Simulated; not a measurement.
# SrGaSnH: candidate structures, part 3 of 4

2 trial structures of SrGaSnH are relaxed, then compared.

DFT PBE, scalar-relativistic, plane waves, PAW. The steps go on from the part before.

### 6 Rough relaxation on the coarse mesh (candidate B)

Contents of input.yaml:

```yaml
crystal:
  lattice:
    - [4.3228721104, 0.0, 0.0]
    - [0.0, 4.3228721104, 0.0]
    - [0.0, 0.0, 9.4620196167]
  atoms:
    - { symbol: Sr, position: [0.5, 0.0, 0.1677] }
    - { symbol: Sr, position: [0.0, 0.5, 0.8323] }
    - { symbol: Ga, position: [0.5, 0.5, 0.0] }
    - { symbol: Ga, position: [0.0, 0.0, 0.0] }
    - { symbol: Sn, position: [0.5, 0.0, 0.6648] }
    - { symbol: Sn, position: [0.0, 0.5, 0.3352] }
    - { symbol: H, position: [0.5, 0.5, 0.5] }
    - { symbol: H, position: [0.0, 0.0, 0.5] }
basis:
  ecutwfc: 420
kpoints:
  mp_grid: { grid: [4, 4, 2] }
hamiltonian:
  xc: pbe
scf:
  occupations: { method: gaussian, width: 0.1 }
  lower_state_search: "off"
output:
  forces: true
  stress: true
  eigenvalues: true
relax:
  adjacent_minimum: "off"
  f_tol: 0.04
  max_steps: 70
  cell: { stress_tol: 0.4 }
```

On the command line:

```
$ dft run input.yaml --threads 1 --pin off --max-ram 2560MiB --backend cpu --events-out ev --progress --plain --runs-dir out
```

What it wrote:

```text
Warning: RAYON_NUM_THREADS=1 ignored (pool sized by the plan → 1); use --threads N
[... 11 set-up lines as earlier in the session ...]
Crystal: 8 atoms, lattice volume = 176.819 Å³
Basis set: ecut = 420 eV, 3447 PW (Γ), exchange–correlation on 60×60×128 points (8 copies of the dense FFT grid, shifted against one another)
Bands: 46, of which v1, the nominal top of the filled ones, is band 38 counted from 1 (37 counted from 0)
[... 2 set-up lines as earlier in the session ...]
k-points: 12 of 32
[... 12 set-up lines as earlier in the session ...]
SCF iter   1: F=—  HF=-26729.754107 eV  |F-HF|=—  |Δ(HF+E_count)|=         —  Δρ=2.60e-3  dr2=2.07e-2  ethr=1.77e-3  ⟨swp⟩=10.2  Hψ=2884  notcnv=0
preconditioner: auto → Kerker (q_TF=auto, 2.370 Å⁻¹)  [metal: Δε(μ)=0.018 eV  Ē_g=15.802 eV  σ=0.100 eV  W_gap=0.10  n_scr=38 (ndim 8)  ℏωp=23.7 eV  f_vac=0.008  D(μ)=5.57/eV (n_scr^D=38)]
SCF iter   2: F=—  HF=-26729.752013 eV  |F-HF|=—  |Δ(HF+E_count)|=   2.09e-3  Δρ=1.60e-3  dr2=1.13e-2  ethr=2.72e-5  ⟨swp⟩=2.0  Hψ=725  notcnv=0
SCF iter   3: F=—  HF=-26729.751040 eV  |F-HF|=—  |Δ(HF+E_count)|=   9.73e-4  Δρ=4.87e-4  dr2=6.51e-4  ethr=1.49e-5  ⟨swp⟩=2.0  Hψ=643  notcnv=0
SCF iter   4: F=—  HF=-26729.750986 eV  |F-HF|=—  |Δ(HF+E_count)|=   5.41e-5  Δρ=3.00e-4  dr2=1.37e-4  ethr=8.57e-7  ⟨swp⟩=2.0  Hψ=955  notcnv=0
SCF iter   5: F=—  HF=-26729.750939 eV  |F-HF|=—  |Δ(HF+E_count)|=   4.70e-5  Δρ=1.24e-4  dr2=4.84e-5  ethr=1.80e-7  ⟨swp⟩=2.0  Hψ=754  notcnv=0
SCF iter   6: F=—  HF=-26729.750890 eV  |F-HF|=—  |Δ(HF+E_count)|=   4.90e-5  Δρ=4.83e-5  dr2=1.05e-5  ethr=6.37e-8  ⟨swp⟩=2.0  Hψ=754  notcnv=0
SCF iter   7: F=—  HF=-26729.750893 eV  |F-HF|=—  |Δ(HF+E_count)|=   3.40e-6  Δρ=1.83e-5  dr2=2.37e-6  ethr=1.39e-8  ⟨swp⟩=2.0  Hψ=637  notcnv=0
SCF iter   8: F=—  HF=-26729.750894 eV  |F-HF|=—  |Δ(HF+E_count)|=   6.37e-7  Δρ=7.01e-6  dr2=5.53e-7  ethr=3.12e-9  ⟨swp⟩=2.0  Hψ=630  notcnv=0
SCF iter   9: F=-26729.750894 eV  HF=-26729.750894 eV  |F-HF|=5.55e-8  |Δ(HF+E_count)|=   1.35e-8  Δρ=2.14e-6  dr2=6.49e-8  ethr=1.32e-10  ⟨swp⟩=9.6  Hψ=2622  notcnv=0
SCF 1 converged in 9 iterations: F = -26729.750894 eV  dr2 = 6.49e-8
relax step   1: F+E_penalty+E_count = -26729.75089383 eV  Δ(F+E_penalty+E_count) = +0.000e0 eV  max|allowed force component| = 4.042e0 eV/Å  Δτ_max = 0.0000 Å  P = +8.068 GPa  Ω = 176.819 Å³  (9 SCF iters, dr2 threshold 1.00e-7 eV, accepted)
Crystal: 8 atoms, lattice volume = 183.160 Å³
Basis set: ecut = 420 eV, 3599 PW (Γ), exchange–correlation on 60×60×128 points (8 copies of the dense FFT grid, shifted against one another)
[... 2 set-up lines as earlier in the session ...]
SCF iter   1: F=—  HF=-26732.015335 eV  |F-HF|=—  |Δ(HF+E_count)|=         —  Δρ=2.02e-2  dr2=9.92e0  ethr=3.10e-3  ⟨swp⟩=8.6  Hψ=2641  notcnv=0
preconditioner: auto → Kerker (q_TF=auto, 2.356 Å⁻¹)  [metal: Δε(μ)=0.020 eV  Ē_g=15.695 eV  σ=0.100 eV  W_gap=0.11  n_scr=38 (ndim 8)  ℏωp=23.3 eV  f_vac=0.000  D(μ)=8.08/eV (n_scr^D=56)]
SCF iter   2: F=—  HF=-26731.452581 eV  |F-HF|=—  |Δ(HF+E_count)|=   5.63e-1  Δρ=8.56e-3  dr2=1.78e0  ethr=3.10e-3  ⟨swp⟩=2.3  Hψ=685  notcnv=0  defer=17
SCF iter   3: F=—  HF=-26731.296310 eV  |F-HF|=—  |Δ(HF+E_count)|=   1.56e-1  Δρ=3.67e-3  dr2=2.09e-1  ethr=2.35e-3  ⟨swp⟩=2.2  Hψ=578  notcnv=0  defer=23
SCF iter   4: F=—  HF=-26731.277017 eV  |F-HF|=—  |Δ(HF+E_count)|=   1.93e-2  Δρ=1.87e-3  dr2=3.57e-2  ethr=2.75e-4  ⟨swp⟩=2.2  Hψ=923  notcnv=0  defer=23
SCF iter   5: F=—  HF=-26731.272802 eV  |F-HF|=—  |Δ(HF+E_count)|=   4.21e-3  Δρ=1.20e-3  dr2=7.93e-3  ethr=4.70e-5  ⟨swp⟩=2.0  Hψ=777  notcnv=0  defer=23
SCF iter   6: F=—  HF=-26731.272372 eV  |F-HF|=—  |Δ(HF+E_count)|=   4.31e-4  Δρ=3.40e-4  dr2=6.17e-4  ethr=1.04e-5  ⟨swp⟩=1.9  Hψ=563  notcnv=0  defer=23
SCF iter   7: F=—  HF=-26731.272433 eV  |F-HF|=—  |Δ(HF+E_count)|=   6.20e-5  Δρ=1.19e-4  dr2=1.26e-4  ethr=8.12e-7  ⟨swp⟩=2.0  Hψ=652  notcnv=0  defer=23
SCF iter   8: F=—  HF=-26731.272455 eV  |F-HF|=—  |Δ(HF+E_count)|=   2.19e-5  Δρ=3.98e-5  dr2=6.22e-6  ethr=1.65e-7  ⟨swp⟩=2.0  Hψ=662  notcnv=0  defer=23
SCF iter   9: F=—  HF=-26731.272458 eV  |F-HF|=—  |Δ(HF+E_count)|=   3.12e-6  Δρ=1.50e-5  dr2=1.07e-6  ethr=8.19e-9  ⟨swp⟩=2.0  Hψ=878  notcnv=0  defer=23
SCF iter  10: F=-26731.272459 eV  HF=-26731.272459 eV  |F-HF|=1.83e-8  |Δ(HF+E_count)|=   9.65e-8  Δρ=3.79e-6  dr2=4.62e-8  ethr=1.05e-9  ⟨swp⟩=12.6  Hψ=2734  notcnv=0
SCF 2 converged in 10 iterations: F = -26731.272459 eV  dr2 = 4.62e-8
relax step   2: F+E_penalty+E_count = -26731.27245855 eV  Δ(F+E_penalty+E_count) = -1.522e0 eV  max|allowed force component| = 2.488e0 eV/Å  Δτ_max = 0.1950 Å  P = +3.768 GPa  Ω = 183.160 Å³  energy of the carried Pulay correction = -1.416e-3 eV  (10 SCF iters, dr2 threshold 8.00e-7 eV, accepted)
Crystal: 8 atoms, lattice volume = 185.275 Å³
Basis set: ecut = 420 eV, 3639 PW (Γ), exchange–correlation on 60×60×128 points (8 copies of the dense FFT grid, shifted against one another)
SCF iter   1: F=—  HF=-26732.666456 eV  |F-HF|=—  |Δ(HF+E_count)|=         —  Δρ=1.73e-2  dr2=7.32e0  ethr=3.10e-3  ⟨swp⟩=9.5  Hψ=2225  notcnv=0
preconditioner: auto → Kerker (q_TF=auto, 2.352 Å⁻¹)  [metal: Δε(μ)=0.089 eV  Ē_g=15.669 eV  σ=0.100 eV  W_gap=0.43  n_scr=38 (ndim 8)  ℏωp=23.1 eV  f_vac=0.000  D(μ)=5.26/eV (n_scr^D=38)]
SCF iter   2: F=—  HF=-26732.249481 eV  |F-HF|=—  |Δ(HF+E_count)|=   4.17e-1  Δρ=7.31e-3  dr2=1.21e0  ethr=3.10e-3  ⟨swp⟩=1.6  Hψ=656  notcnv=0  defer=12
SCF iter   3: F=—  HF=-26732.145989 eV  |F-HF|=—  |Δ(HF+E_count)|=   1.03e-1  Δρ=3.01e-3  dr2=1.03e-1  ethr=1.59e-3  ⟨swp⟩=2.2  Hψ=583  notcnv=0  defer=27
SCF iter   4: F=—  HF=-26732.134813 eV  |F-HF|=—  |Δ(HF+E_count)|=   1.12e-2  Δρ=1.54e-3  dr2=1.58e-2  ethr=1.35e-4  ⟨swp⟩=2.3  Hψ=882  notcnv=0  defer=22
SCF iter   5: F=—  HF=-26732.132291 eV  |F-HF|=—  |Δ(HF+E_count)|=   2.52e-3  Δρ=8.81e-4  dr2=2.90e-3  ethr=2.07e-5  ⟨swp⟩=2.0  Hψ=832  notcnv=0  defer=22
SCF iter   6: F=—  HF=-26732.132131 eV  |F-HF|=—  |Δ(HF+E_count)|=   1.60e-4  Δρ=2.26e-4  dr2=3.23e-4  ethr=3.82e-6  ⟨swp⟩=2.0  Hψ=629  notcnv=0  defer=22
SCF iter   7: F=—  HF=-26732.132129 eV  |F-HF|=—  |Δ(HF+E_count)|=   1.71e-6  Δρ=8.14e-5  dr2=3.60e-5  ethr=4.25e-7  ⟨swp⟩=2.3  Hψ=893  notcnv=0  defer=22
SCF iter   8: F=—  HF=-26732.132137 eV  |F-HF|=—  |Δ(HF+E_count)|=   7.92e-6  Δρ=3.16e-5  dr2=4.52e-6  ethr=4.74e-8  ⟨swp⟩=2.0  Hψ=847  notcnv=0  defer=22
SCF iter   9: F=—  HF=-26732.132138 eV  |F-HF|=—  |Δ(HF+E_count)|=   7.75e-7  Δρ=1.19e-5  dr2=1.30e-6  ethr=1.05e-9  ⟨swp⟩=12.7  Hψ=3039  notcnv=0
SCF iter  10: F=-26732.132138 eV  HF=-26732.132138 eV  |F-HF|=2.48e-8  |Δ(HF+E_count)|=   6.70e-8  Δρ=3.92e-6  dr2=5.19e-8  ethr=1.05e-9  ⟨swp⟩=4.3  Hψ=1799  notcnv=0
SCF 3 converged in 10 iterations: F = -26732.132138 eV  dr2 = 5.19e-8
relax step   3: F+E_penalty+E_count = -26732.13213788 eV  Δ(F+E_penalty+E_count) = -8.597e-1 eV  max|allowed force component| = 1.589e0 eV/Å  Δτ_max = 0.1927 Å  P = +1.709 GPa  Ω = 185.275 Å³  energy of the carried Pulay correction = -1.877e-3 eV  (10 SCF iters, dr2 threshold 8.00e-7 eV, accepted)
[... from here on, the SCF cycles and remarks between the steps are left out ...]
relax step   4: F+E_penalty+E_count = -26732.68557865 eV  Δ(F+E_penalty+E_count) = -5.534e-1 eV  max|allowed force component| = 1.088e0 eV/Å  Δτ_max = 0.1949 Å  P = +0.711 GPa  Ω = 185.348 Å³  energy of the carried Pulay correction = -1.893e-3 eV  (9 SCF iters, dr2 threshold 8.00e-7 eV, accepted)
relax step   5: F+E_penalty+E_count = -26733.18227127 eV  Δ(F+E_penalty+E_count) = -4.967e-1 eV  max|allowed force component| = 8.969e-1 eV/Å  Δτ_max = 0.1949 Å  P = +0.152 GPa  Ω = 184.262 Å³  energy of the carried Pulay correction = -1.656e-3 eV  (9 SCF iters, dr2 threshold 8.00e-7 eV, accepted)
relax step   6: F+E_penalty+E_count = -26733.73204609 eV  Δ(F+E_penalty+E_count) = -5.498e-1 eV  max|allowed force component| = 7.166e-1 eV/Å  Δτ_max = 0.1948 Å  P = -0.153 GPa  Ω = 181.896 Å³  energy of the carried Pulay correction = -1.137e-3 eV  (9 SCF iters, dr2 threshold 8.00e-7 eV, accepted)
relax step   7: F+E_penalty+E_count = -26734.49312591 eV  Δ(F+E_penalty+E_count) = -7.611e-1 eV  max|allowed force component| = 1.472e0 eV/Å  Δτ_max = 0.1952 Å  P = -0.388 GPa  Ω = 178.327 Å³  energy of the carried Pulay correction = -3.412e-4 eV  (9 SCF iters, dr2 threshold 8.00e-7 eV, accepted)
relax step   8: F+E_penalty+E_count = -26735.35029822 eV  Δ(F+E_penalty+E_count) = -8.572e-1 eV  max|allowed force component| = 1.970e0 eV/Å  Δτ_max = 0.1990 Å  P = -0.722 GPa  Ω = 174.714 Å³  energy of the carried Pulay correction = +4.812e-4 eV  (7 SCF iters, dr2 threshold 8.00e-7 eV, accepted)
relax step   9: F+E_penalty+E_count = -26736.18698017 eV  Δ(F+E_penalty+E_count) = -8.367e-1 eV  max|allowed force component| = 1.921e0 eV/Å  Δτ_max = 0.1950 Å  P = -0.647 GPa  Ω = 170.945 Å³  energy of the carried Pulay correction = +1.357e-3 eV  (8 SCF iters, dr2 threshold 8.00e-7 eV, accepted)
relax step  10: F+E_penalty+E_count = -26736.85231233 eV  Δ(F+E_penalty+E_count) = -6.653e-1 eV  max|allowed force component| = 1.503e0 eV/Å  Δτ_max = 0.1995 Å  P = -0.063 GPa  Ω = 167.960 Å³  energy of the carried Pulay correction = +2.065e-3 eV  (7 SCF iters, dr2 threshold 8.00e-7 eV, accepted)
relax step  11: F+E_penalty+E_count = -26737.45681955 eV  Δ(F+E_penalty+E_count) = -6.045e-1 eV  max|allowed force component| = 1.093e0 eV/Å  Δτ_max = 0.2000 Å  P = -0.165 GPa  Ω = 168.993 Å³  energy of the carried Pulay correction = +1.818e-3 eV  (7 SCF iters, dr2 threshold 8.00e-7 eV, accepted)
relax step  12: F+E_penalty+E_count = -26737.75549403 eV  Δ(F+E_penalty+E_count) = -2.987e-1 eV  max|allowed force component| = 2.689e-1 eV/Å  Δτ_max = 0.1947 Å  P = +0.484 GPa  Ω = 169.584 Å³  energy of the carried Pulay correction = +1.678e-3 eV  (7 SCF iters, dr2 threshold 8.00e-7 eV, accepted)
relax step  13: F+E_penalty+E_count = -26737.81791115 eV  Δ(F+E_penalty+E_count) = -6.242e-2 eV  max|allowed force component| = 2.538e-1 eV/Å  Δτ_max = 0.0515 Å  P = +0.835 GPa  Ω = 169.776 Å³  energy of the carried Pulay correction = +1.633e-3 eV  (8 SCF iters, dr2 threshold 8.00e-7 eV, accepted)
relax step  14: F+E_penalty+E_count = -26737.88053127 eV  Δ(F+E_penalty+E_count) = -6.262e-2 eV  max|allowed force component| = 1.871e-1 eV/Å  Δτ_max = 0.1949 Å  P = +0.167 GPa  Ω = 176.777 Å³  energy of the carried Pulay correction = +9.448e-6 eV  (7 SCF iters, dr2 threshold 8.00e-7 eV, accepted)
relax step  15: F+E_penalty+E_count = -26737.90454374 eV  Δ(F+E_penalty+E_count) = -2.401e-2 eV  max|allowed force component| = 1.444e-1 eV/Å  Δτ_max = 0.0158 Å  P = -0.063 GPa  Ω = 179.181 Å³  energy of the carried Pulay correction = -5.331e-4 eV  (6 SCF iters, dr2 threshold 8.00e-7 eV, accepted)
relax step  16: F+E_penalty+E_count = -26737.90340904 eV  Δ(F+E_penalty+E_count) = +1.135e-3 eV  max|allowed force component| = 1.557e-1 eV/Å  Δτ_max = 0.0879 Å  P = -0.237 GPa  Ω = 179.034 Å³  energy of the carried Pulay correction = -5.003e-4 eV  (6 SCF iters, dr2 threshold 8.00e-7 eV, rejected (line search))
relax step  17: F+E_penalty+E_count = -26737.91093991 eV  Δ(F+E_penalty+E_count) = -6.396e-3 eV  max|allowed force component| = 2.427e-2 eV/Å  Δτ_max = 0.0439 Å  P = -0.002 GPa  Ω = 178.409 Å³  energy of the carried Pulay correction = -3.597e-4 eV  (7 SCF iters, accepted)
Basis set: ecut = 420 eV, 3493 PW (Γ), exchange–correlation on 60×60×120 points (8 copies of the dense FFT grid, shifted against one another)
[... 1 set-up line as earlier in the session ...]
iter 1 solved again at ethr=7.22e-7 eV; its pass at ethr=3.10e-3 eV (dr2=5.48e-4 eV) is discarded
SCF iter   1: F=—  HF=-26737.909229 eV  |F-HF|=—  |Δ(HF+E_count)|=         —  Δρ=4.18e-4  dr2=8.02e-6  ethr=7.22e-7  ⟨swp⟩=3.2  Hψ=4250  notcnv=0
preconditioner: auto → Resta (q_TF=auto, 2.367 Å⁻¹)  ε∞=3.0  [insulator: Δε(μ)=0.134 eV  Ē_g=16.525 eV  σ=0.100 eV  W_gap=0.60  n_scr=38 (ndim 8)  ℏωp=23.6 eV  f_vac=0.000  D(μ)=1.79/eV (n_scr^D=2)  ε∞_Penn≈3.0]
SCF iter   2: F=—  HF=-26737.911218 eV  |F-HF|=—  |Δ(HF+E_count)|=   1.99e-3  Δρ=2.11e-4  dr2=2.03e-6  ethr=1.06e-8  ⟨swp⟩=2.0  Hψ=990  notcnv=0
SCF iter   3: F=—  HF=-26737.911892 eV  |F-HF|=—  |Δ(HF+E_count)|=   6.74e-4  Δρ=9.90e-6  dr2=4.66e-8  ethr=2.67e-9  ⟨swp⟩=2.7  Hψ=853  notcnv=0
SCF iter   4: F=-26737.911893 eV  HF=-26737.911893 eV  |F-HF|=7.57e-9  |Δ(HF+E_count)|=   8.23e-7  Δρ=2.00e-6  dr2=4.94e-9  ethr=6.74e-12  ⟨swp⟩=10.2  Hψ=2894  notcnv=0
SCF 18 converged in 4 iterations: F = -26737.911893 eV  dr2 = 4.94e-9
relax step  18: F+E_penalty+E_count = -26737.91189266 eV  Δ(F+E_penalty+E_count) = -9.527e-4 eV  max|allowed force component| = 2.409e-2 eV/Å  Δτ_max = 0.0000 Å  P = +0.003 GPa  Ω = 178.409 Å³  stress off target by 6.48e-2 GPa  SCF on the basis re-selected at this cell (its energy is not comparable with the rows above)  (4 SCF iters)
basis re-selected at this cell: Δ(F+E_penalty+E_count) = -9.527e-4 eV, ΔP = +0.005 GPa vs the last step (what re-selecting the basis moved, of the pressure what is left beyond the Pulay correction that the steps carried, after the strain that the cell walked since its last selection, with what the two solves' SCF thresholds leave and, on support functions, any second-order correction that the steps lacked; it is no measure of the basis error at this ecutwfc). The dense FFT grid was sized anew with the basis: this SCF ran on 30×30×60 points, the steps before it on 30×30×64, so part of this shift can come from that change (see relax.cell in the input reference). This SCF's stress stands 6.48e-2 GPa from its target on what of the cell is left free (relax.cell.stress_tol is 4.00e-1 GPa) and its largest allowed force component is 2.41e-2 eV/Å (relax.f_tol is 4.00e-2 eV/Å): within both
SCF converged after 4 iterations
Free energy (F): -26737.911893 eV
Harris-Foulkes:  -26737.911893 eV  (|F-HF|=7.57e-9)
Internal energy: -26737.902934 eV  (E = F + TS)
E sigma→0 (E₀):  -26737.907413 eV
Entropy (-TS):   -0.008959 eV (-1.120 meV/atom)
Fermi energy:    8.648168 eV
--- Per-component energies (eV) ---
  E_band       = -509.020577
  E_kinetic    = 1120.864133
  E_local      = -8542.112864  (includes V_loc(G=0)·N_el)
  E_nonlocal   = 1187.007031
  E_hartree    = 3995.783766
  E_xc         = -1268.226881
  E_vxc        = -655.760873  (∫ρ·V_xc dr)
  E_paw        = -17637.507281  (= ΣΔE_a)
  E_vpaw       = -1610.589947  (= ΣTr[D̂ρ^β])
  E_aug_tail   = -0.002590  (compensation charges beyond the density's cutoff)
  E_ewald      = -5593.708247
  E_smearing   = -0.008959  (= −TS)
  E_closure    = -0.000000  (closes the sum)
  Σ components = -26737.911893   (vs F -26737.911893, Δ=0.00e0)
--- Forces (eV/Å), atoms counted from 1 ---
  atom   1  Sr     0.00000000     0.00000000     0.00697143
  atom   2  Sr     0.00000000     0.00000000    -0.00697143
  atom   3  Ga     0.00000000     0.00000000     0.00000000
  atom   4  Ga     0.00000000     0.00000000    -0.00000000
  atom   5  Sn     0.00000000     0.00000000    -0.02409121
  atom   6  Sn     0.00000000     0.00000000     0.02409121
  atom   7  H     -0.00000000     0.00000000     0.00000000
  atom   8  H     -0.00000000     0.00000000     0.00000000
  max |Σ_I F_I| component: 4.16e-17 eV/Å
--- Stress (GPa, compression-positive) ---
       -0.027873       0.000000       0.000000
        0.000000      -0.027873       0.000000
        0.000000       0.000000       0.064762
  P = ⅓ Tr σ = 0.0030 GPa (0.030 kbar)
--- Band table (eV; the first three rows and the last of 12) ---
  k-point 0: bands = ["-27.1049", "-27.0747", "-12.7002", "-12.6967", "-12.6871", "-12.6844", "-12.6726", "-12.6726", "-12.6684", "-12.6684", "-12.6407", "-12.6404", "-9.2491", "-9.1301", "-9.1301", "-9.1025", "-9.0093", "-9.0093", "-6.4906", "-6.4839", "-6.4065", "-6.4065", "-6.4041", "-6.3514", "-6.3514", "-6.3386", "-6.3179", "-6.2716", "-1.7202", "0.8347", "2.9547", "5.2459", "5.7607", "6.1274", "6.3147", "6.3147", "7.2553", "8.8406", "8.8406", "9.3141", "9.6896", "11.4622", "11.4622", "11.8487", "12.2317", "12.4345"]
  k-point 1: bands = ["-27.1049", "-27.0747", "-12.7002", "-12.6968", "-12.6871", "-12.6844", "-12.6724", "-12.6724", "-12.6686", "-12.6686", "-12.6415", "-12.6397", "-9.2472", "-9.1302", "-9.1302", "-9.1046", "-9.0092", "-9.0092", "-6.4906", "-6.4839", "-6.4065", "-6.4065", "-6.4040", "-6.3514", "-6.3514", "-6.3386", "-6.3179", "-6.2716", "-1.6751", "0.5916", "4.1389", "4.2293", "5.4001", "5.5505", "6.2932", "6.2932", "8.9666", "8.9666", "9.2738", "9.4515", "10.4824", "10.6204", "11.0747", "11.3886", "11.3886", "11.6834"]
  k-point 2: bands = ["-27.0990", "-27.0776", "-12.6961", "-12.6936", "-12.6890", "-12.6870", "-12.6732", "-12.6716", "-12.6703", "-12.6685", "-12.6388", "-12.6385", "-9.2517", "-9.2132", "-9.1077", "-9.0653", "-9.0468", "-9.0221", "-6.4614", "-6.4592", "-6.4061", "-6.3980", "-6.3895", "-6.3641", "-6.3591", "-6.3532", "-6.3293", "-6.3066", "-1.2660", "0.9325", "3.4233", "3.4897", "5.2172", "5.3808", "6.7403", "7.5150", "7.6633", "7.7820", "8.6164", "10.3345", "10.4809", "10.7972", "11.3002", "11.5665", "11.6217", "11.9705"]
  k-point 11: bands = ["-27.0839", "-27.0839", "-12.6921", "-12.6921", "-12.6829", "-12.6829", "-12.6783", "-12.6783", "-12.6703", "-12.6703", "-12.6337", "-12.6337", "-9.2563", "-9.2563", "-9.1465", "-9.1465", "-9.0488", "-9.0488", "-6.4383", "-6.4383", "-6.4361", "-6.4361", "-6.3859", "-6.3859", "-6.3422", "-6.3422", "-6.3150", "-6.3150", "1.2610", "1.2610", "2.1987", "2.1987", "5.3476", "5.3476", "5.7614", "5.7614", "6.0152", "6.0152", "9.4955", "9.4955", "10.2507", "10.2507", "11.5621", "11.5621", "13.5070", "13.5070"]
--- Relaxed structure (17 steps of the walk, 16 accepted, 1 SCFs on fresh bases) ---
  F+E_penalty+E_count = -26737.91189266 eV   max|allowed force component| = 2.409e-2 eV/Å   (the final SCF, on the basis selected at the relaxed cell)
  cell:  # Å, volume = 178.4088 Å³
    - [4.478861156112459, 1.1495778023270042e-33, 0.0]
    - [8.529125630168095e-34, 4.478861156112459, 0.0]
    - [0.0, 0.0, 8.89367285868944]
  atoms:
    - { symbol: Sr, position: [0.49999999999999994, 1.995544310041183e-34, 0.3695053967715887] }
    - { symbol: Sr, position: [-8.216195368039456e-34, 0.49999999999999994, 0.6304946032284112] }
    - { symbol: Ga, position: [0.49999999999999994, 0.49999999999999994, -4.1250472722113014e-19] }
    - { symbol: Ga, position: [8.204121925234855e-34, -1.4983033750752074e-35, -4.1250472722113014e-19] }
    - { symbol: Sn, position: [0.49999999999999994, -1.2503083336834474e-35, 0.8059490365020944] }
    - { symbol: Sn, position: [-1.1009130751959138e-34, 0.49999999999999994, 0.19405096349790552] }
    - { symbol: H, position: [0.49999999999999994, 0.49999999999999994, 0.49999999999999994] }
    - { symbol: H, position: [-5.822988833731487e-35, 1.1165215350378952e-35, 0.49999999999999994] }
```

Run time: 3.2 min. Hardware: 1 thread of Arm Neoverse V1, shared host; peak memory 0.47 GiB.

Step by step:

```
step  E - E(step 1) (eV/cell)  largest force component (eV/Å)  pressure (GPa)  volume (Å³)
   1                   0.0000                          4.0418            8.07       176.82
   2                  -1.5216                          2.4877            3.77       183.16
   3                  -2.3812                          1.5885            1.71       185.27
   4                  -2.9347                          1.0881            0.71       185.35
   5                  -3.4314                          0.8969            0.15       184.26
   6                  -3.9812                          0.7166           -0.15       181.90
   7                  -4.7422                          1.4715           -0.39       178.33
   8                  -5.5994                          1.9698           -0.72       174.71
   9                  -6.4361                          1.9212           -0.65       170.95
  10                  -7.1014                          1.5035           -0.06       167.96
  11                  -7.7059                          1.0930           -0.17       168.99
  12                  -8.0046                          0.2689            0.48       169.58
  13                  -8.0670                          0.2538            0.84       169.78
  14                  -8.1296                          0.1871            0.17       176.78
  15                  -8.1537                          0.1444           -0.06       179.18
  16                  -8.1525                          0.1557           -0.24       179.03
  17                  -8.1600                          0.0243            0.00       178.41
  18                  -8.1610                          0.0241            0.00       178.41
```

Step 1 is the start. Step 18 repeats the geometry before it on a plane-wave basis chosen anew for that cell, so its energy need not be comparable with the rows above. Step 16 was tried and not accepted.

|  | before | after | change |
| --- | --- | --- | --- |
| a (Å) | 4.323 | 4.479 | +3.6 % |
| b (Å) | 4.323 | 4.479 | +3.6 % |
| c (Å) | 9.462 | 8.894 | -6.0 % |
| volume (Å³/atom) | 22.10 | 22.30 | +0.9 % |
| shortest distance (Å) | 2.665 | 2.522 | -5.4 % |
| space group (0.01 Å) | P4/nmm | P4/nmm | same |

The run keeps the 16 symmetry operations of the start, so it could not have lowered the symmetry.

(Continued in part 4 of 4.)
